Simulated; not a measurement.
## MnCo under changes of volume

One of the cells (11.618 Å³/atom); the others are scaled copies at fixed shape and fractional positions:

```
CELL_PARAMETERS angstrom
2.85360 0.00000 0.00000
0.00000 2.85360 0.00000
0.00000 0.00000 2.85360
ATOMIC_POSITIONS crystal
Co 0.50000 0.50000 0.50000
Mn 0.00000 0.00000 0.00000
```

The cell comes from a database or a generator and needn't be the stable form of this composition.

| Quantity | Value |
| --- | --- |
| Program | unnamed code |
| Functional | PBE |
| Potentials or basis | built-in PAW |
| Cutoff | 420 eV (not typed: the program's choice for these potentials) |
| k mesh | 9 × 9 × 9 |
| Occupations | fermi-dirac, width 0.05 eV |
| Spin | collinear spin, ferromagnetic start |
| Starting moments | [2.0, 4.0] μB |

```csv
volume (Å³/atom),energy over the lowest point (meV/atom),pressure (GPa),moment (μB per cell)
10.921,?,?,?
11.154,12.07,8.8,4.00
11.386,2.73,4.1,4.02
11.618,0.00,-0.1,4.03
11.851,3.05,-3.9,4.04
12.083,11.14,-7.2,4.06
12.316,23.75,-10.1,4.07
```

**Question.** What does the run at 10.921 Å³/atom give?

**Answer.** Energy over the lowest point 28.48 meV/atom; pressure 13.9 GPa; moment 3.97 μB per cell.

Worked out: A Birch-Murnaghan fit of order 3 (a polynomial in V^(-2/3)) to the other rows has its minimum at 11.61 Å³/atom with B0 = V·E''(V) = 200 GPa and B' = 5.6. It gives 28.99 meV/atom at 10.921 Å³/atom, against the run's 28.48, and -dE/dV = 14.5 GPa, against 13.9. A straight line through the other rows of the moment, of slope 0.059 μB per Å³/atom, extrapolates to 3.99 μB, against the run's 3.97.

Energies are extrapolated to zero smearing.

Time and hardware: 7 timed runs behind this (PBE single point; inputs of 2 atoms) took 2.1 to 2.5 s of wall time each (median 2.2 s), on 2 threads of Arm Neoverse V2. Launch command: `dft run input.yaml --threads 2 --pin off --max-ram 5120MiB --backend cpu --events-out ev --progress --plain --runs-dir out`. The hosts were shared with other jobs. The program was a development build.
